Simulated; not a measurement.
# CO on Pd (Palladium) (100)

This session takes Pd (Palladium) and sets out to cut and relax a (100) slab, then find where and how strongly CO adsorbs.

Computed with an electronic-structure code (DFT PBE, scalar-relativistic, plane waves, PAW, unless a step's input says otherwise).

1 further run of the same task is left out (set aside as unsound or not needed).

## Step 1: The structure to begin with

Symmetry: Fm-3m, No. 225, cubic system. Conventional cell: a = 3.942 Å, b = 3.942 Å, c = 3.942 Å, α = 90.00°, β = 90.00°, γ = 90.00°. Pd (site symmetry m-3m) has 12 Pd at 2.79 Å as nearest neighbours.

Coordinates:

```cif
data_structure
_symmetry_space_group_name_H-M 'Fm-3m'
_symmetry_Int_Tables_number 225
_cell_length_a 3.9424
_cell_length_b 3.9424
_cell_length_c 3.9424
_cell_angle_alpha 90.000
_cell_angle_beta 90.000
_cell_angle_gamma 90.000
_cell_volume 61.27
loop_
_atom_site_label
_atom_site_type_symbol
_atom_site_symmetry_multiplicity
_atom_site_Wyckoff_symbol
_atom_site_fract_x
_atom_site_fract_y
_atom_site_fract_z
_atom_site_occupancy
Pd1 Pd 4 a 0.00000 0.00000 0.00000 1
```

It is the result of an earlier relaxation at this level (volume 15.32 Å³/atom; gap on the mesh: none (metal)).

## Step 2: The slab

Miller indices refer to the conventional cell of the relaxed bulk, Fm-3m (No. 225): a = 3.942 Å, b = 3.942 Å, c = 3.942 Å, α = 90.00°, β = 90.00°, γ = 90.00°.

A (100) slab, 5.9 Å thick as cut, with 17 Å of vacuum; its outer planes are Pd (top) and Pd (bottom).

The slab as cut. Its planes from the bottom up:

| plane | atoms per cell | height over the lowest (Å) |
| --- | --- | --- |
| 1 | Pd | 0.00 |
| 2 | Pd | 1.97 |
| 3 | Pd | 3.94 |
| 4 | Pd | 5.91 |

## Step 3: The clean surface, relaxed

Contents of input.yaml:

```yaml
crystal:
  lattice:
    - [2.7876806225, 0.0, 0.0]
    - [0.0, 2.7876806225, 0.0]
    - [0.0, 0.0, 22.9135636158]
  atoms:
    - { symbol: Pd, position: [0.5, 0.5, 0.370959321] }
    - { symbol: Pd, position: [0.0, 0.0, 0.4569864403] }
    - { symbol: Pd, position: [0.5, 0.5, 0.5430135597] }
    - { symbol: Pd, position: [0.0, 0.0, 0.629040679] }
basis:
  ecutwfc: 420
kpoints:
  mp_grid: { grid: [10, 10, 1] }
hamiltonian:
  xc: pbe
scf:
  occupations: { method: gaussian, width: 0.1 }
output:
  forces: true
  eigenvalues: true
  write_density: true
  write_potential: true
  elf: true
  volumetric_format: npy
relax:
  adjacent_minimum: "off"
  f_tol: 0.03
  max_steps: 70
  constraints: [{ sites: [0, 1] }]
efield:
  axis: 3
  dipole_correction: true
```

On the command line:

```console
> dft run input.yaml --threads 1 --pin off --max-ram 2560MiB --backend cpu --events-out ev --progress --plain --runs-dir out
```

What it wrote:

```text
Warning: RAYON_NUM_THREADS=1 ignored (pool sized by the plan → 1); use --threads N
Engine: dft, x86_64-unknown-linux-gnu
Pseudopotentials: kind: paw
Pseudopotential: Pd, paw, valence charge 18, recommended cutoff 420 eV (normal), Pd.paw
Functional definition: PBE
  parameter kappa = 0.804
  parameter beta = 0.06672455060314922
  exchange = pbe_x(kappa = kappa, mu = beta*pi^2/3)
  correlation = pbe_c(beta = beta)
Crystal: 4 atoms, lattice volume = 178.065 Å³
Basis set: ecut = 420 eV, 3537 PW (Γ), exchange–correlation on 40×40×320 points (8 copies of the dense FFT grid, shifted against one another)
Bands: 44, of which v1, the nominal top of the filled ones, is band 36 counted from 1 (35 counted from 0)
Symmetry: 8 space group operations
k-points: 21 of 100
Non-local potential: Pd, projectors of the file, l = 0: 2, l = 1: 2, l = 2: 2, l = 3: 1
PAW form: soft (Blöchl's): semilocal exchange-correlation on the pseudo side does not see the compensation charge
PAW one-centre angular grid: Pd, 590 points (default); XC on 64 Gauss nodes
Initial density: superposition of atomic densities (neutral atoms: chi_scale 0, normalization atom), corrected by the library's trained network
Initial wavefunctions: pseudopotential atomic-orbital guess
Functional: x = pbe(κ = 0.804, μ = 0.2195149727645171), c = pbe(β = 0.06672455060314922)
SCF iter   1: F=—  HF=-27889.952246 eV  |F-HF|=—  |Δ(HF+E_count)|=         —  Δρ=8.49e-3  dr2=5.83e-1  ethr=1.77e-3  p=0.000 e·Å  D=1.17e-13 V/Å  ΔV_dip=-0.00 eV  dr2_dipole=9.56e-8  V_vac-E_F(+/−)=4.83/4.83 eV  ⟨swp⟩=8.4  Hψ=4033  notcnv=0  defer=6
efield: sawtooth ramp at fractional position 0.9500 (placed from the atoms, in the widest stretch of the axis that holds none; the zero of the levels goes with the place), width 0.1000; the density the first Hamiltonian is built on has a dipole p = 0.000 e·Å; the dipole correction subtracts the counter field D = 1.17e-13 V/Å, which shifts the + side's vacuum level by -0.00 eV against the − side's; the planar-averaged density in the ramp window peaks in size at 2.1e-5 e/Å³
preconditioner: auto → LDOS  [metal: Δε(μ)=0.007 eV  Ē_g=6.768 eV  σ=0.100 eV  W_gap=0.04  n_scr=36 (ndim 8)  ℏωp=17.6 eV  f_vac=0.600  D(μ)=11.26/eV (n_scr^D=136)  β→1.0]
SCF iter   2: F=—  HF=-27889.943352 eV  |F-HF|=—  |Δ(HF+E_count)|=   8.89e-3  Δρ=6.91e-3  dr2=1.60e-1  ethr=8.09e-4  p=-0.000 e·Å  D=-1.19e-5 V/Å  ΔV_dip=0.00 eV  dr2_dipole=3.62e-8  V_vac-E_F(+/−)=5.10/5.10 eV  ⟨swp⟩=2.4  Hψ=1220  notcnv=0  defer=40
SCF iter   3: F=—  HF=-27889.938211 eV  |F-HF|=—  |Δ(HF+E_count)|=   5.14e-3  Δρ=3.02e-3  dr2=1.09e-1  ethr=2.22e-4  p=-0.000 e·Å  D=-5.25e-6 V/Å  ΔV_dip=0.00 eV  dr2_dipole=2.22e-8  V_vac-E_F(+/−)=5.02/5.02 eV  ⟨swp⟩=2.5  Hψ=1400  notcnv=0  defer=40
SCF iter   4: F=—  HF=-27889.932968 eV  |F-HF|=—  |Δ(HF+E_count)|=   5.24e-3  Δρ=1.43e-3  dr2=4.89e-3  ethr=1.51e-4  p=-0.000 e·Å  D=-4.89e-6 V/Å  ΔV_dip=0.00 eV  dr2_dipole=1.05e-8  V_vac-E_F(+/−)=5.10/5.10 eV  ⟨swp⟩=1.5  Hψ=900  notcnv=0  defer=40
SCF iter   5: F=—  HF=-27889.933315 eV  |F-HF|=—  |Δ(HF+E_count)|=   3.47e-4  Δρ=4.19e-4  dr2=3.33e-4  ethr=6.79e-6  p=-0.000 e·Å  D=-3.97e-6 V/Å  ΔV_dip=0.00 eV  dr2_dipole=1.10e-9  V_vac-E_F(+/−)=5.10/5.10 eV  ⟨swp⟩=2.4  Hψ=1378  notcnv=0  defer=40
SCF iter   6: F=—  HF=-27889.933424 eV  |F-HF|=—  |Δ(HF+E_count)|=   1.09e-4  Δρ=7.50e-5  dr2=1.93e-5  ethr=4.63e-7  p=-0.000 e·Å  D=-1.63e-7 V/Å  ΔV_dip=0.00 eV  dr2_dipole=4.11e-10  V_vac-E_F(+/−)=5.09/5.09 eV  ⟨swp⟩=2.1  Hψ=1267  notcnv=0  defer=40
SCF iter   7: F=-27889.933436 eV  HF=-27889.933436 eV  |F-HF|=1.37e-7  |Δ(HF+E_count)|=   1.16e-5  Δρ=2.82e-5  dr2=2.30e-6  ethr=2.68e-8  p=-0.000 e·Å  D=-2.35e-7 V/Å  ΔV_dip=0.00 eV  dr2_dipole=1.95e-11  V_vac-E_F(+/−)=5.09/5.09 eV  ⟨swp⟩=19.8  Hψ=8488  notcnv=0
SCF 1 converged in 7 iterations: F = -27889.933436 eV  dr2 = 2.30e-6
relax step   1: F+E_penalty+E_count = -27889.93343564 eV  Δ(F+E_penalty+E_count) = +0.000e0 eV  max|allowed force component| = 1.261e-1 eV/Å  Δτ_max = 0.0000 Å  (7 SCF iters, dr2 threshold 2.25e-5 eV, accepted)
[... 19 lines left out ...]
relax step   2: F+E_penalty+E_count = -27889.93555922 eV  Δ(F+E_penalty+E_count) = -2.124e-3 eV  max|allowed force component| = 5.595e-2 eV/Å  Δτ_max = 0.0630 Å  (11 SCF iters, dr2 threshold 9.94e-7 eV, accepted)
[... 12 lines left out ...]
relax step   3: F+E_penalty+E_count = -27889.93594600 eV  Δ(F+E_penalty+E_count) = -3.868e-4 eV  max|allowed force component| = 8.944e-4 eV/Å  Δτ_max = 0.0167 Å  (9 SCF iters, accepted)
WARN: The output density's exchange-correlation potential varies sharply where the density is thin. Do not read a vacuum level from v_tot or v_xc, or from such a field of the output density. On a cell that repeats whose density bears no net charge and no dipole along the vacuum's axis use v_es (v_loc + v_h of the components); under efield.dipole_correction with no amplitude use v_es + v_field, which holds any external_charges[].barrier, or the levels of the report's work_function block, which leave it out; under a non-zero efield.amplitude the vacuum is tilted and has no level; on a cell that repeats and bears such a dipole with no correction it is tilted too, and efield.dipole_correction with no amplitude gives each side of its ramp a level where efield: is served; in a cell that repeats whose density bears a net charge (total_charge, or a fill off its count) it is curved and has none; of a slab under crystal.periodic whose density bears no net charge use v_es, which has a level on each side, short of where the two are joined; of another it falls or rises all the way out and has none; of a slab beside external_charges read slab_vacuum_level instead, which it has where they leave it neutral. The grid or the basis barely resolves most such structure, and the values can differ between equally converged runs; as a rule a tighter scf.convergence.dr2_threshold does not remove it. Where the density itself ripples (under the LDA too) a higher basis.ecutwfc lessens it. The files hold the spikes' plane waves up to the density's cutoff. Files: v_tot_of_output_density and the like, and their columns of v_z.tsv (output.write_potential); v_xc_of_output_density and the like, and their columns of v_comp_z.tsv (output.write_potential_components). Measured: with its Gaussian average of σ = 0.25 Å subtracted twice, the exchange-correlation potential is over 0.1 eV at 4 of the grid points where the equally averaged density (valence and model cores) is under 1e-3 e/Å³, and 0.124 eV at the most among them, at an averaged density of 4.8e-9 e/Å³. The input density's (outcome.potential() and, of a run that writes arrays, v_tot and v_xc) is over 0.1 eV, so measured, at 6 points of its own thin density, 0.119 eV at the most. See output.write_potential in the manual, Limitations
SCF converged after 9 iterations
Free energy (F): -27889.935946 eV
Harris-Foulkes:  -27889.935946 eV  (|F-HF|=2.32e-9)
Internal energy: -27889.881619 eV  (E = F + TS)
E sigma→0 (E₀):  -27889.908783 eV
Entropy (-TS):   -0.054327 eV (-13.582 meV/atom)
Fermi energy:    3.163739 eV
Dipole field:    D = 0.000158 V/Å  (p = 0.000155 e·Å, saw-weighted, corrected)
Work function:   Φ+ = 5.0829 eV   Φ− = 5.0865 eV
Levels:          The Fermi level and band energies are counted from a zero that moves with the ramp; work functions are not
--- Per-component energies (eV) ---
  E_band       = -1718.432453
  E_kinetic    = 2052.338403
  E_local      = -109401.831157  (includes V_loc(G=0)·N_el)
  E_nonlocal   = 871.050540
  E_hartree    = 53460.844000
  E_xc         = -671.272495
  E_vxc        = -841.642545  (∫ρ·V_xc dr)
  E_paw        = -15002.462285  (= ΣΔE_a)
  E_vpaw       = -1320.046025  (= ΣTr[D̂ρ^β])
  E_aug_tail   = 0.000839  (compensation charges beyond the density's cutoff)
  E_efield     = 0.000000  (sawtooth field / dipole correction)
  E_vefield    = 0.000182  (∫n·V_field dr)
  E_ewald      = 40801.450536
  E_smearing   = -0.054327  (= −TS)
  E_closure    = -0.000000  (closes the sum)
  Σ components = -27889.935946   (vs F -27889.935946, Δ=0.00e0)
--- Forces (eV/Å), atoms counted from 1 ---
  atom   1  Pd    -0.00000000     0.00000000     0.12596875
  atom   2  Pd     0.00000000     0.00000000    -0.12621298
  atom   3  Pd     0.00000000     0.00000000    -0.00068471
  atom   4  Pd    -0.00000000     0.00000000     0.00089441
  max |Σ_I F_I| component: 3.45e-5 eV/Å
--- Band table (eV; the first three rows and the last of 21) ---
  k-point 0: bands = ["-80.8762", "-80.8385", "-80.3704", "-80.3392", "-46.7111", "-46.5368", "-46.5077", "-46.5077", "-46.4345", "-46.4345", "-46.0744", "-46.0744", "-46.0444", "-46.0444", "-45.9738", "-45.9421", "-3.1356", "-1.8305", "-1.4730", "-1.4415", "-1.0001", "-0.7831", "-0.0650", "0.3921", "0.7479", "0.7479", "1.5998", "1.6184", "1.6184", "1.8899", "2.1311", "2.3042", "2.5599", "2.6227", "2.6227", "2.9974", "3.1527", "3.2685", "3.2685", "4.3756", "5.9008", "8.1912", "8.3540", "9.3567"]
[... 3 lines left out ...]
--- Relaxed structure (3 steps of the walk, 3 accepted, 0 SCFs on fresh bases) ---
  F+E_penalty+E_count = -27889.93594600 eV   max|allowed force component| = 8.944e-4 eV/Å
  atoms:
    - { symbol: Pd, position: [0.5, 0.5, 0.37095932099999995] }
    - { symbol: Pd, position: [0.0, 0.0, 0.45698644029999996] }
    - { symbol: Pd, position: [0.5, 0.5, 0.5422371173698851] }
    - { symbol: Pd, position: [-9.715384762640794e-36, 0.0, 0.6270188951180586] }
```

Wall time 36 s (1 thread of Intel Xeon Platinum 8488C (Sapphire Rapids), shared host); peak memory 0.49 GiB.

Relaxation path:

| step | E - E(step 1) (eV/cell) | largest force component (eV/Å) |
| --- | --- | --- |
| 1 | 0.0000 | 0.1261 |
| 2 | -0.0021 | 0.0559 |
| 3 | -0.0025 | 0.0009 |

Step 1 is the start.

The cell repeats along c, and a dipole correction in the vacuum removes the field between the copies.

Atoms 1, 2 (counted from 1; the input counts from 0) are held at their places.

This gives work function 5.08 eV.

Plane-averaged electrostatic potential energy of an electron across the slab, counted from the Fermi level:

z (Å), V (eV) and a bar:
```
     2.58       5.09 ##############################
     2.86       5.09 ##############################
     3.44       5.09 ##############################
     3.72       5.09 ##############################
     4.01       5.09 ##############################
     4.30       5.09 ##############################
     4.87       5.08 ##############################
     5.16       5.08 ##############################
     5.44       5.07 ##############################
     5.73       5.06 ##############################
     6.30       4.96 ##############################
     6.59       4.82 ##############################
     6.87       4.52 #############################
     7.16       3.86 ############################
     7.73      -1.63 ####################
     8.02      -7.98 ##########
     8.31     -13.40 ##
     8.88     -10.21 #######
     9.17      -4.34 ################
     9.45      -0.71 #####################
     9.74      -3.28 #################
    10.31     -13.96 #
    10.60     -14.31 
    10.88      -9.86 #######
    11.17      -4.09 ################
    11.74      -4.43 ###############
    12.03     -10.23 ######
    12.32     -14.46 
    12.60     -13.78 #
    13.18      -3.11 #################
    13.46      -1.17 ####################
    13.75      -5.36 ##############
    14.03     -11.16 #####
    14.61     -12.74 ###
    14.89      -6.96 ############
    15.18      -0.75 #####################
    15.75       4.00 ############################
    16.04       4.58 #############################
    16.33       4.85 ##############################
    16.61       4.97 ##############################
    17.19       5.06 ##############################
    17.47       5.07 ##############################
    17.76       5.08 ##############################
    18.04       5.08 ##############################
    18.62       5.08 ##############################
    18.90       5.08 ##############################
    19.19       5.08 ##############################
    19.48       5.08 ##############################
    20.05       5.08 ##############################
    20.34       5.08 ##############################
```

Density in a lattice plane of the grid's cell (edges 2.79 and 22.91 Å, at 0.000 of the third edge), which holds Pd.

Ten even steps from ' ' (0.00 e/Å³) to '@' (13.31 e/Å³):
```
            
            
            
            
            
            
++::      ::
==..      ..
            
            
@@**      **
            
            
            
            
            
            
            
            
            
```
Columns run along the first of these edges and rows up along the second, over one cell in 6 and 20 even steps from the bottom left corner. Atoms in the plane (fractional): Pd at (0.00, 0.46), Pd at (1.00, 0.63).

ELF in the same plane.

Ten even steps from ' ' (0.00) to '@' (0.55):
```
            
            
            
            
            
............
@@@@==--==@@
@@%%------%%
::::------::
++==--==--==
++@@++--++@@
------------
::::------::
  ..........
            
            
            
            
            
            
```
Columns run along the first of these edges and rows up along the second, over one cell in 6 and 20 even steps from the bottom left corner. Atoms in the plane (fractional): Pd at (0.00, 0.46), Pd at (1.00, 0.63).

Both are smooth fields of the valence electrons: close to the nuclei they are not physical.

(Continued in part 2 of 4.)
